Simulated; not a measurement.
# Si (Silicon): field gradients as cell or settings change, part 2 of 3

Aim: follow the field gradients at the nuclei of Si (Silicon) through further changes. The cell is an entry of the Crystallography Open Database (COD). Its positions were relaxed in an earlier run. Planned: z stretched by +2 %, ions relaxed; z stretched by +3 %, ions relaxed; functional LDA at the relaxed positions; functional PBEsol at the relaxed positions.

DFT, PBE, plane-wave PAW, default files, scalar-relativistic, frozen cores, as far as a step names no other.

**3. Z stretched by +3 %, ions relaxed**

Input file input.yaml:

```yaml
crystal:
  lattice:
    - [-3.318, 3.318, 3.41754]
    - [3.318, -3.318, 3.41754]
    - [3.318, 3.318, -3.41754]
  atoms:
    - { symbol: Si, position: [0.2033210619, 0.2033210619, 0.2033210619] }
    - { symbol: Si, position: [0.5, 0.0, 0.2966789381] }
    - { symbol: Si, position: [0.2966789381, 0.5, 0.0] }
    - { symbol: Si, position: [0.0, 0.2966789381, 0.5] }
    - { symbol: Si, position: [0.7966789381, 0.7966789381, 0.7966789381] }
    - { symbol: Si, position: [0.5, 0.0, 0.7033210619] }
    - { symbol: Si, position: [0.7033210619, 0.5, 0.0] }
    - { symbol: Si, position: [0.0, 0.7033210619, 0.5] }
kpoints:
  mp_grid: { grid: [10, 10, 10] }
scf:
  occupations: { method: fermi_dirac, width: 0.05 }
hamiltonian:
  xc: pbe
  pseudopotentials: { kind: paw, frozen_core: stored }
output:
  forces: true
  stress: true
  populations: true
  efg: {}
relax:
  f_tol: 0.02
  max_steps: 60
```

Command:

```console
$ dft run input.yaml --threads 1 --pin off --max-ram 3072MiB --backend cpu --events-out ev --progress --plain --runs-dir out
```

Output:

```text
Warning: output.stress: scf.convergence.dr2_threshold = 1e-7 eV (the SCF's general default) is looser than the 8e-10 eV advised for a printed stress (1e-10 eV for each atom of the cell: 8). What an SCF threshold leaves in a stress goes as its square root, and in the free energy as the threshold itself, and one threshold admits the most on a small cell: of the crystals measured, under no hybrid functional and no lock of the moments, on runs that ended without the residual-converged pass, on stresses that held no estimate of that error, the worst erred by over 100 MPa in a component at 1e-7 eV an atom and by under 5 at 1e-10. Every solve of this run answers to scf.convergence.dr2_threshold, and the tensor of one is reported: a single SCF on the reported geometry and on this run's grids (its basis.xc_grid and basis.ecutrho_ratio typed), with scf.convergence.dr2_threshold at 8e-10 eV or tighter, prints it and tightens no other solve. Else set scf.convergence.dr2_threshold to 8e-10 eV or tighter. The threshold is an SCF's pass mark: one that does not reach it within its budget of iterations ends unconverged, or closes short of it on a stop that the run arms, and scf.convergence.dr2_threshold's page says what that costs each kind of run
Warning: RAYON_NUM_THREADS=1 ignored (pool sized by the plan → 1); use --threads N
Engine: dft, x86_64-unknown-linux-gnu
Pseudopotentials: kind: paw
Pseudopotential: Si, paw, valence charge 4, recommended cutoff 420 eV (normal), Si.paw
Functional definition: PBE
  parameter kappa = 0.804
  parameter beta = 0.06672455060314922
  exchange = pbe_x(kappa = kappa, mu = beta*pi^2/3)
  correlation = pbe_c(beta = beta)
Crystal: 8 atoms, lattice volume = 150.496 Å³
Basis set: ecut = 420 eV, 2947 PW (Γ), exchange–correlation on 80×80×80 points (8 copies of the dense FFT grid, shifted against one another)
Bands: 24, of which v1, the nominal top of the filled ones, is band 16 counted from 1 (15 counted from 0)
Symmetry: 8 space group operations
Space group: Ibca (ITA 73), of the structure as read, at distance tolerance 5.3e-5 Å
k-points: 171 of 1000
Non-local potential: Si, projectors of the file, l = 0: 2, l = 1: 2, l = 2: 2
PAW form: soft (Blöchl's): semilocal exchange-correlation on the pseudo side does not see the compensation charge
PAW one-centre angular grid: Si, 110 points (default); XC on 64 Gauss nodes
Initial density: superposition of atomic densities (neutral atoms: chi_scale 0, normalization atom), corrected by the library's trained network
Initial wavefunctions: pseudopotential atomic-orbital guess
Functional: x = pbe(κ = 0.804, μ = 0.2195149727645171), c = pbe(β = 0.06672455060314922)
SCF iter   1: F=—  HF=-5085.167863 eV  |F-HF|=—  |Δ(HF+E_count)|=         —  Δρ=1.91e-3  dr2=7.41e-3  ethr=1.77e-3  ⟨swp⟩=7.3  Hψ=24351  notcnv=0  defer=12
preconditioner: auto → Kerker (q_TF=auto, 2.108 Å⁻¹)  [metal: Δε(μ)=0.014 eV  Ē_g=7.647 eV  σ=0.050 eV  W_gap=0.07  n_scr=18 (ndim 8)  ℏωp=17.1 eV  f_vac=0.000  D(μ)=0.65/eV (n_scr^D=0)]
SCF iter   2: F=—  HF=-5085.168352 eV  |F-HF|=—  |Δ(HF+E_count)|=   4.89e-4  Δρ=1.17e-3  dr2=2.94e-3  ethr=2.31e-5  ⟨swp⟩=2.1  Hψ=7153  notcnv=0  defer=76
SCF iter   3: F=—  HF=-5085.168180 eV  |F-HF|=—  |Δ(HF+E_count)|=   1.72e-4  Δρ=1.80e-4  dr2=4.55e-5  ethr=9.17e-6  ⟨swp⟩=2.4  Hψ=6038  notcnv=0  defer=76
iter 4 did not close the SCF: its close was put off for the readings that it lacked (scf_convergence_deferred on its scf_iter line)
SCF iter   4: F=-5085.168191 eV  HF=-5085.168190 eV  |F-HF|=5.53e-7  |Δ(HF+E_count)|=   1.04e-5  Δρ=5.11e-5  dr2=5.71e-6  ethr=1.42e-7  ⟨swp⟩=2.2  Hψ=6443  notcnv=0  defer=76
iter 5 did not close the SCF: its close was put off for the readings that it lacked (scf_convergence_deferred on its scf_iter line)
SCF iter   5: F=-5085.168191 eV  HF=-5085.168191 eV  |F-HF|=1.61e-7  |Δ(HF+E_count)|=   1.40e-6  Δρ=1.28e-5  dr2=4.14e-7  ethr=1.78e-8  ⟨swp⟩=2.0  Hψ=6554  notcnv=0  defer=76
SCF iter   6: F=-5085.168191 eV  HF=-5085.168191 eV  |F-HF|=1.62e-9  |Δ(HF+E_count)|=   5.02e-8  Δρ=2.09e-6  dr2=8.39e-9  ethr=1.29e-9  ⟨swp⟩=1.3  Hψ=11550  notcnv=0
SCF 1 converged in 6 iterations: F = -5085.168191 eV  dr2 = 8.39e-9
relax step   1: F+E_penalty+E_count = -5085.16819141 eV  Δ(F+E_penalty+E_count) = +0.000e0 eV  max|allowed force component| = 1.888e-1 eV/Å  Δτ_max = 0.0000 Å  (6 SCF iters, dr2 threshold 1.00e-5 eV, accepted)
Initial density: handed on by an earlier stage of this run
Initial wavefunctions: those handed on with the density
iter 1 solved again at ethr=1.58e-6 eV; its pass at ethr=3.10e-3 eV (dr2=5.06e-4 eV) is discarded
SCF iter   1: F=—  HF=-5085.175493 eV  |F-HF|=—  |Δ(HF+E_count)|=         —  Δρ=6.33e-4  dr2=6.29e-4  ethr=1.58e-6  ⟨swp⟩=2.9  Hψ=15341  notcnv=0  defer=256
preconditioner: auto → Kerker (q_TF=auto, 2.108 Å⁻¹)  [metal: Δε(μ)=0.012 eV  Ē_g=7.648 eV  σ=0.050 eV  W_gap=0.06  n_scr=18 (ndim 8)  ℏωp=17.1 eV  f_vac=0.000  D(μ)=0.63/eV (n_scr^D=0)]
SCF iter   2: F=—  HF=-5085.175302 eV  |F-HF|=—  |Δ(HF+E_count)|=   1.91e-4  Δρ=3.54e-4  dr2=1.87e-4  ethr=1.58e-6  ⟨swp⟩=1.2  Hψ=4100  notcnv=0  defer=256
SCF iter   3: F=-5085.175254 eV  HF=-5085.175254 eV  |F-HF|=1.91e-8  |Δ(HF+E_count)|=   4.79e-5  Δρ=3.13e-5  dr2=1.42e-6  ethr=6.96e-9  ⟨swp⟩=3.1  Hψ=16779  notcnv=0
SCF 2 converged in 3 iterations: F = -5085.175254 eV  dr2 = 1.42e-6
relax step   2: F+E_penalty+E_count = -5085.17525381 eV  Δ(F+E_penalty+E_count) = -7.062e-3 eV  max|allowed force component| = 6.395e-2 eV/Å  Δτ_max = 0.0069 Å  (3 SCF iters, dr2 threshold 2.23e-6 eV, accepted)
SCF iter   1: F=—  HF=-5085.176379 eV  |F-HF|=—  |Δ(HF+E_count)|=         —  Δρ=3.79e-4  dr2=2.42e-4  ethr=6.03e-6  ⟨swp⟩=2.2  Hψ=10580  notcnv=0  defer=257
preconditioner: auto → Kerker (q_TF=auto, 2.108 Å⁻¹)  [metal: Δε(μ)=0.012 eV  Ē_g=7.651 eV  σ=0.050 eV  W_gap=0.06  n_scr=18 (ndim 8)  ℏωp=17.1 eV  f_vac=0.000  D(μ)=0.61/eV (n_scr^D=0)]
SCF iter   2: F=—  HF=-5085.176331 eV  |F-HF|=—  |Δ(HF+E_count)|=   4.85e-5  Δρ=2.16e-4  dr2=7.64e-5  ethr=7.56e-7  ⟨swp⟩=1.0  Hψ=5474  notcnv=0  defer=256
SCF iter   3: F=—  HF=-5085.176240 eV  |F-HF|=—  |Δ(HF+E_count)|=   9.04e-5  Δρ=2.01e-5  dr2=5.35e-7  ethr=2.39e-7  ⟨swp⟩=2.8  Hψ=6371  notcnv=0  defer=256
SCF iter   4: F=-5085.176240 eV  HF=-5085.176240 eV  |F-HF|=4.78e-9  |Δ(HF+E_count)|=   1.88e-7  Δρ=2.74e-6  dr2=1.43e-8  ethr=3.13e-10  ⟨swp⟩=4.1  Hψ=13101  notcnv=0
SCF 3 converged in 4 iterations: F = -5085.176240 eV  dr2 = 1.43e-8
relax step   3: F+E_penalty+E_count = -5085.17624033 eV  Δ(F+E_penalty+E_count) = -9.865e-4 eV  max|allowed force component| = 1.187e-3 eV/Å  Δτ_max = 0.0038 Å  (4 SCF iters, accepted)
NSCF: frozen V_eff on 171 k-points
the band table was solved once a step of the walk had ended and its energy, with any forces and stress, was formed, with the checks that follow a solve (24594 applications of the Hamiltonian). They found nothing against the state; the energy, forces and stress were not computed again (output.eigenvalues in the input reference)
SCF converged after 4 iterations
Free energy (F): -5085.176240 eV
Harris-Foulkes:  -5085.176240 eV  (|F-HF|=4.78e-9)
Internal energy: -5085.170699 eV  (E = F + TS)
E sigma→0 (E₀):  -5085.173470 eV
Entropy (-TS):   -0.005542 eV (-0.693 meV/atom)
Fermi energy:    7.251108 eV
--- Per-component energies (eV) ---
  E_band       = 61.333870
  E_kinetic    = 318.770954
  E_local      = -150.067014  (includes V_loc(G=0)·N_el)
  E_nonlocal   = 205.519854
  E_hartree    = 39.153599
  E_xc         = -440.183664
  E_vxc        = -372.342316  (∫ρ·V_xc dr)
  E_paw        = -4101.167871  (= ΣΔE_a)
  E_vpaw       = -18.853759  (= ΣTr[D̂ρ^β])
  E_aug_tail   = 0.000052  (compensation charges beyond the density's cutoff)
  E_ewald      = -957.196608
  E_smearing   = -0.005542  (= −TS)
  E_closure    = -0.000000  (closes the sum)
  Σ components = -5085.176240   (vs F -5085.176240, Δ=0.00e0)
--- Forces (eV/Å), atoms counted from 1 ---
  atom   1  Si     0.00035276     0.00118713    -0.00078740
  atom   2  Si    -0.00035276    -0.00118713    -0.00078740
  atom   3  Si     0.00035276    -0.00118713     0.00078740
  atom   4  Si    -0.00035276     0.00118713     0.00078740
  atom   5  Si    -0.00035276    -0.00118713     0.00078740
  atom   6  Si     0.00035276     0.00118713     0.00078740
  atom   7  Si    -0.00035276     0.00118713    -0.00078740
  atom   8  Si     0.00035276    -0.00118713    -0.00078740
  max |Σ_I F_I| component: 1.73e-18 eV/Å
--- Stress (GPa, compression-positive) ---
       -0.298521       0.000000       0.000000
        0.000000      -0.289856       0.000000
        0.000000       0.000000      -4.149460
  P = ⅓ Tr σ = -1.5793 GPa (-15.793 kbar)
--- PAW observables at the nuclei: V_zz in 10²¹ V/m², potentials from the cell's mean, atoms counted from 1 ---
  atom   1  Si V_zz =    -1.336907   η = 0.2396   by run symmetry: allowed
            electrostatic potential = -1358.950018 V   contact ρ = none
  atom   2  Si V_zz =    -1.336907   η = 0.2396   by run symmetry: allowed
            electrostatic potential = -1358.950018 V   contact ρ = none
  atom   3  Si V_zz =    -1.336907   η = 0.2396   by run symmetry: allowed
            electrostatic potential = -1358.950018 V   contact ρ = none
  atom   4  Si V_zz =    -1.336907   η = 0.2396   by run symmetry: allowed
            electrostatic potential = -1358.950018 V   contact ρ = none
  atom   5  Si V_zz =    -1.336907   η = 0.2396   by run symmetry: allowed
            electrostatic potential = -1358.950018 V   contact ρ = none
  atom   6  Si V_zz =    -1.336907   η = 0.2396   by run symmetry: allowed
            electrostatic potential = -1358.950018 V   contact ρ = none
  atom   7  Si V_zz =    -1.336907   η = 0.2396   by run symmetry: allowed
            electrostatic potential = -1358.950018 V   contact ρ = none
  atom   8  Si V_zz =    -1.336907   η = 0.2396   by run symmetry: allowed
            electrostatic potential = -1358.950018 V   contact ρ = none
--- Band table (eV; the first three rows and the last of 171) ---
  k-point 0: bands = ["-5.2611", "-1.0394", "-0.7750", "-0.7558", "-0.5857", "0.8148", "0.8518", "0.9467", "2.3870", "2.4076", "3.2262", "3.2895", "3.3795", "5.5967", "5.9315", "6.4641", "8.4979", "9.0756", "9.0784", "10.6257", "10.9270", "10.9562", "12.4049", "12.4491"]
  k-point 1: bands = ["-5.2000", "-1.2522", "-0.9280", "-0.9277", "-0.5316", "0.7517", "1.0658", "1.0700", "2.3238", "2.4948", "3.4686", "3.4738", "3.7221", "5.5786", "5.6407", "6.1693", "8.5482", "9.4033", "9.4452", "10.4018", "10.4320", "10.5000", "12.2670", "12.3551"]
  k-point 2: bands = ["-5.0172", "-1.7359", "-1.3582", "-1.2177", "-0.3397", "0.5373", "1.3065", "1.6374", "2.2681", "2.8397", "3.8961", "4.0129", "4.5364", "5.0218", "5.2902", "5.8940", "8.6431", "9.2494", "9.4736", "9.9471", "10.2036", "10.3485", "11.3214", "11.8171"]
  k-point 170: bands = ["-3.0480", "-2.8685", "-2.8540", "-1.5831", "-1.4413", "-1.4294", "2.0486", "3.6025", "3.6641", "3.6697", "4.6624", "4.7303", "4.7475", "6.6830", "7.1724", "7.3909", "7.5081", "9.8190", "9.8403", "9.9062", "9.9923", "10.3093", "10.3171", "10.3287"]
--- Relaxed structure (3 steps of the walk, 3 accepted, 0 SCFs on fresh bases) ---
  F+E_penalty+E_count = -5085.17624033 eV   max|allowed force component| = 1.187e-3 eV/Å
  atoms:
    - { symbol: Si, position: [0.20162908632545862, 0.2028906841907959, 0.20142615088909288] }
    - { symbol: Si, position: [0.5014645333017029, 0.00020293543636573652, 0.29857384911090706] }
    - { symbol: Si, position: [0.2983709136745413, 0.4997970645636342, 0.0012615978653372772] }
    - { symbol: Si, position: [-0.0014645333017030138, 0.2971093158092041, 0.4987384021346627] }
    - { symbol: Si, position: [0.7983709136745414, 0.7971093158092041, 0.7985738491109071] }
    - { symbol: Si, position: [0.49853546669829707, -0.00020293543636566713, 0.701426150889093] }
    - { symbol: Si, position: [0.7016290863254586, 0.5002029354363656, -0.0012615978653372911] }
    - { symbol: Si, position: [0.0014645333017029583, 0.7028906841907958, 0.5012615978653372] }
--- Löwdin populations: 8 sites ---
  site symbol       q [e]
     0     Si      3.9603
     1     Si      3.9603
     2     Si      3.9603
     3     Si      3.9603
     4     Si      3.9603
     5     Si      3.9603
     6     Si      3.9603
     7     Si      3.9603
  spilling = 0.009915 (of n_electrons = 32.000000)
```

Wall time 3.3 min (1 thread of Intel Xeon at 2.50GHz (Skylake/Cascade Lake), shared host); peak memory 0.81 GiB.

Step by step:

| step | energy change (eV) | largest force component (eV/Å) |
| --- | --- | --- |
| 1 | 0.0000 | 0.189 |
| 2 | -0.0071 | 0.064 |
| 3 | -0.0080 | 0.001 |

Largest displacement: 0.011 Å (atom 1 and its like, Si); mean 0.011 Å.

The run ends with no gap over 0.1 eV on the mesh, largest force 0.001 eV/Å, pressure -1.6 GPa.

Beside the values of step 2 (V_zz in 10²¹ V/m²):

| site | atoms | V_zz, step 2 | V_zz, step 3 | η, step 2 | η, step 3 |
| --- | --- | --- | --- | --- | --- |
| Si | 1, 2, 3, … | -1.26 | -1.34 | 0.15 | 0.24 |

The sizes of the gradients above 0.15 moved by 6 % at Si (-1.26 to -1.34). With rigid cores the core electrons don't respond to the crystal's field.

**4. Functional LDA at the relaxed positions**

Changes to input.yaml since step 3:

```diff
@@ -2,5 +2,5 @@
   lattice:
-    - [-3.318, 3.318, 3.41754]
-    - [3.318, -3.318, 3.41754]
-    - [3.318, 3.318, -3.41754]
+    - [-3.318, 3.318, 3.318]
+    - [3.318, -3.318, 3.318]
+    - [3.318, 3.318, -3.318]
   atoms:
@@ -19,3 +19,3 @@
 hamiltonian:
-  xc: pbe
+  xc: lda
   pseudopotentials: { kind: paw, frozen_core: stored }
@@ -26,4 +26 @@
   efg: {}
-relax:
-  f_tol: 0.02
-  max_steps: 60
```

Command:

```console
$ dft run input.yaml --threads 1 --pin off --max-ram 3072MiB --backend cpu --events-out ev --progress --plain --runs-dir out
```

Output:

```text
Warning: <dir> the record states the generating functional pbe (its physics header spells it `PBE`), which answers neither for hamiltonian.xc's functional nor for the lda family's, and the run keeps its frozen core as the file was made (hamiltonian.pseudopotentials.frozen_core says where one is remade) — results may be inconsistent (PPs are generated against a specific XC)
Warning: RAYON_NUM_THREADS=1 ignored (pool sized by the plan → 1); use --threads N
[... 3 set-up lines as earlier in the session ...]
Functional definition: SPW92
  exchange = slater_x
  correlation = pw_c
Crystal: 8 atoms, lattice volume = 146.113 Å³
Basis set: ecut = 420 eV, 2899 PW (Γ)
Bands: 24, of which v1, the nominal top of the filled ones, is band 16 counted from 1 (15 counted from 0)
Symmetry: 24 space group operations
Space group: Ia-3 (ITA 206), of the structure as read, at distance tolerance 5.3e-5 Å
k-points: 61 of 1000
[... 2 set-up lines as earlier in the session ...]
PAW frozen core: Si, as the file was generated: the input asks for it (`frozen_core: stored`)
[... 3 set-up lines as earlier in the session ...]
Functional: x = slater, c = lda
SCF iter   1: F=—  HF=-4868.108936 eV  |F-HF|=—  |Δ(HF+E_count)|=         —  Δρ=3.47e-3  dr2=1.51e-2  ethr=1.77e-3  ⟨swp⟩=7.2  Hψ=8648  notcnv=0  defer=7
preconditioner: auto → Kerker (q_TF=auto, 2.118 Å⁻¹)  [metal: Δε(μ)=0.014 eV  Ē_g=7.721 eV  σ=0.050 eV  W_gap=0.07  n_scr=18 (ndim 8)  ℏωp=17.4 eV  f_vac=0.000  D(μ)=0.78/eV (n_scr^D=0)]
SCF iter   2: F=—  HF=-4868.106911 eV  |F-HF|=—  |Δ(HF+E_count)|=   2.02e-3  Δρ=2.08e-3  dr2=5.53e-3  ethr=4.73e-5  ⟨swp⟩=1.3  Hψ=2052  notcnv=0  defer=30
SCF iter   3: F=—  HF=-4868.105368 eV  |F-HF|=—  |Δ(HF+E_count)|=   1.54e-3  Δρ=1.65e-4  dr2=3.17e-5  ethr=1.73e-5  ⟨swp⟩=3.0  Hψ=2357  notcnv=0  defer=30
SCF iter   4: F=—  HF=-4868.105371 eV  |F-HF|=—  |Δ(HF+E_count)|=   2.80e-6  Δρ=4.20e-5  dr2=2.54e-6  ethr=9.89e-8  ⟨swp⟩=2.1  Hψ=2376  notcnv=0  defer=30
SCF iter   5: F=—  HF=-4868.105371 eV  |F-HF|=—  |Δ(HF+E_count)|=   3.44e-8  Δρ=7.74e-6  dr2=1.22e-7  ethr=7.94e-9  ⟨swp⟩=1.0  Hψ=1375  notcnv=0  defer=30
SCF iter   6: F=-4868.105371 eV  HF=-4868.105371 eV  |F-HF|=5.99e-10  |Δ(HF+E_count)|=   7.67e-9  Δρ=7.97e-7  dr2=1.31e-9  ethr=3.13e-10  ⟨swp⟩=9.1  Hψ=6681  notcnv=0
SCF 1 converged in 6 iterations: F = -4868.105371 eV  dr2 = 1.31e-9
SCF converged after 6 iterations
Free energy (F): -4868.105371 eV
Harris-Foulkes:  -4868.105371 eV  (|F-HF|=5.99e-10)
Internal energy: -4868.098251 eV  (E = F + TS)
E sigma→0 (E₀):  -4868.101811 eV
Entropy (-TS):   -0.007120 eV (-0.890 meV/atom)
Fermi energy:    7.380542 eV
--- Per-component energies (eV) ---
  E_band       = 63.959316
  E_kinetic    = 322.783939
  E_local      = -144.609028  (includes V_loc(G=0)·N_el)
  E_nonlocal   = 210.731394
  E_hartree    = 37.507633
  E_xc         = -438.792479
  E_vxc        = -377.532219  (∫ρ·V_xc dr)
  E_paw        = -3888.414302  (= ΣΔE_a)
  E_vpaw       = -22.430082  (= ΣTr[D̂ρ^β])
  E_aug_tail   = 0.000051  (compensation charges beyond the density's cutoff)
  E_ewald      = -967.305458
  E_smearing   = -0.007120  (= −TS)
  E_closure    = 0.000000  (closes the sum)
  Σ components = -4868.105371   (vs F -4868.105371, Δ=0.00e0)
--- Forces (eV/Å), atoms counted from 1 ---
  atom   1  Si    -0.01581926    -0.01581926    -0.01581926
  atom   2  Si     0.01581926     0.01581926    -0.01581926
  atom   3  Si    -0.01581926     0.01581926     0.01581926
  atom   4  Si     0.01581926    -0.01581926     0.01581926
  atom   5  Si     0.01581926     0.01581926     0.01581926
  atom   6  Si    -0.01581926    -0.01581926     0.01581926
  atom   7  Si     0.01581926    -0.01581926    -0.01581926
  atom   8  Si    -0.01581926     0.01581926    -0.01581926
  max |Σ_I F_I| component: 2.43e-17 eV/Å
--- Stress (GPa, compression-positive) ---
       -2.516800       0.000000       0.000000
        0.000000      -2.516800       0.000000
        0.000000      -0.000000      -2.516800
  P = ⅓ Tr σ = -2.5168 GPa (-25.168 kbar)
--- PAW observables at the nuclei: V_zz in 10²¹ V/m², potentials from the cell's mean, atoms counted from 1 ---
  atom   1  Si V_zz =    -1.097080   η = 0.0000   by run symmetry: allowed
            electrostatic potential = -1359.661469 V   contact ρ = none
  atom   2  Si V_zz =    -1.097080   η = 0.0000   by run symmetry: allowed
            electrostatic potential = -1359.661469 V   contact ρ = none
  atom   3  Si V_zz =    -1.097080   η = 0.0000   by run symmetry: allowed
            electrostatic potential = -1359.661469 V   contact ρ = none
  atom   4  Si V_zz =    -1.097080   η = 0.0000   by run symmetry: allowed
            electrostatic potential = -1359.661469 V   contact ρ = none
  atom   5  Si V_zz =    -1.097080   η = 0.0000   by run symmetry: allowed
            electrostatic potential = -1359.661469 V   contact ρ = none
  atom   6  Si V_zz =    -1.097080   η = 0.0000   by run symmetry: allowed
            electrostatic potential = -1359.661469 V   contact ρ = none
  atom   7  Si V_zz =    -1.097080   η = 0.0000   by run symmetry: allowed
            electrostatic potential = -1359.661469 V   contact ρ = none
  atom   8  Si V_zz =    -1.097080   η = 0.0000   by run symmetry: allowed
            electrostatic potential = -1359.661469 V   contact ρ = none
--- Band table (eV; the first three rows and the last of 61) ---
  k-point 0: bands = ["-5.2962", "-0.9423", "-0.5868", "-0.5868", "-0.5868", "0.9413", "0.9413", "0.9413", "2.4153", "2.4153", "3.3016", "3.3016", "3.3016", "5.9393", "5.9393", "6.5415", "9.0391", "9.0391", "9.0391", "11.0485", "11.0485", "11.0485", "12.7163", "12.7163"]
  k-point 1: bands = ["-5.2349", "-1.1693", "-0.8536", "-0.7450", "-0.4378", "0.8417", "1.0651", "1.1959", "2.3249", "2.5349", "3.4852", "3.5464", "3.6582", "5.6378", "5.7955", "6.3734", "9.0850", "9.3890", "9.4162", "10.5483", "10.5765", "10.8118", "12.4915", "12.6605"]
  k-point 2: bands = ["-5.0517", "-1.7327", "-1.2161", "-1.0410", "-0.2534", "0.6203", "1.3086", "1.7635", "2.2537", "2.9044", "3.9171", "4.0922", "4.4993", "5.0244", "5.2724", "6.3178", "9.1373", "9.3243", "9.5994", "10.2096", "10.3381", "10.3872", "11.4001", "12.1494"]
  k-point 60: bands = ["-2.8752", "-2.8752", "-2.8752", "-1.4825", "-1.4825", "-1.4825", "2.2483", "3.7379", "3.7379", "3.7379", "4.7984", "4.7984", "4.7984", "6.7629", "7.5697", "7.5697", "7.5697", "10.1367", "10.2236", "10.2236", "10.2236", "10.3104", "10.3104", "10.3104"]
--- Löwdin populations: 8 sites ---
  site symbol       q [e]
     0     Si      3.9601
     1     Si      3.9601
     2     Si      3.9601
     3     Si      3.9601
     4     Si      3.9601
     5     Si      3.9601
     6     Si      3.9601
     7     Si      3.9601
  spilling = 0.009976 (of n_electrons = 32.000000)
```

Wall time 34 s (1 thread of Intel Xeon at 2.50GHz (Skylake/Cascade Lake), shared host); peak memory 0.47 GiB.

State: no gap over 0.1 eV on the mesh, largest force 0.027 eV/Å, pressure -2.5 GPa.

Against step 2 (V_zz in 10²¹ V/m²):

| site | atoms | V_zz, changed cell | V_zz, LDA, rigid cores | η, changed cell | η, LDA, rigid cores |
| --- | --- | --- | --- | --- | --- |
| Si | 1, 2, 3, … | -1.26 | -1.10 | 0.15 | 0.00 |

The sizes of the gradients above 0.15 moved by 13 % at Si (-1.26 to -1.10). The two runs have different cells, so this isn't the effect of the setting alone. With rigid cores the core electrons don't respond to the crystal's field.

(Part 2 of 3 ends here.)
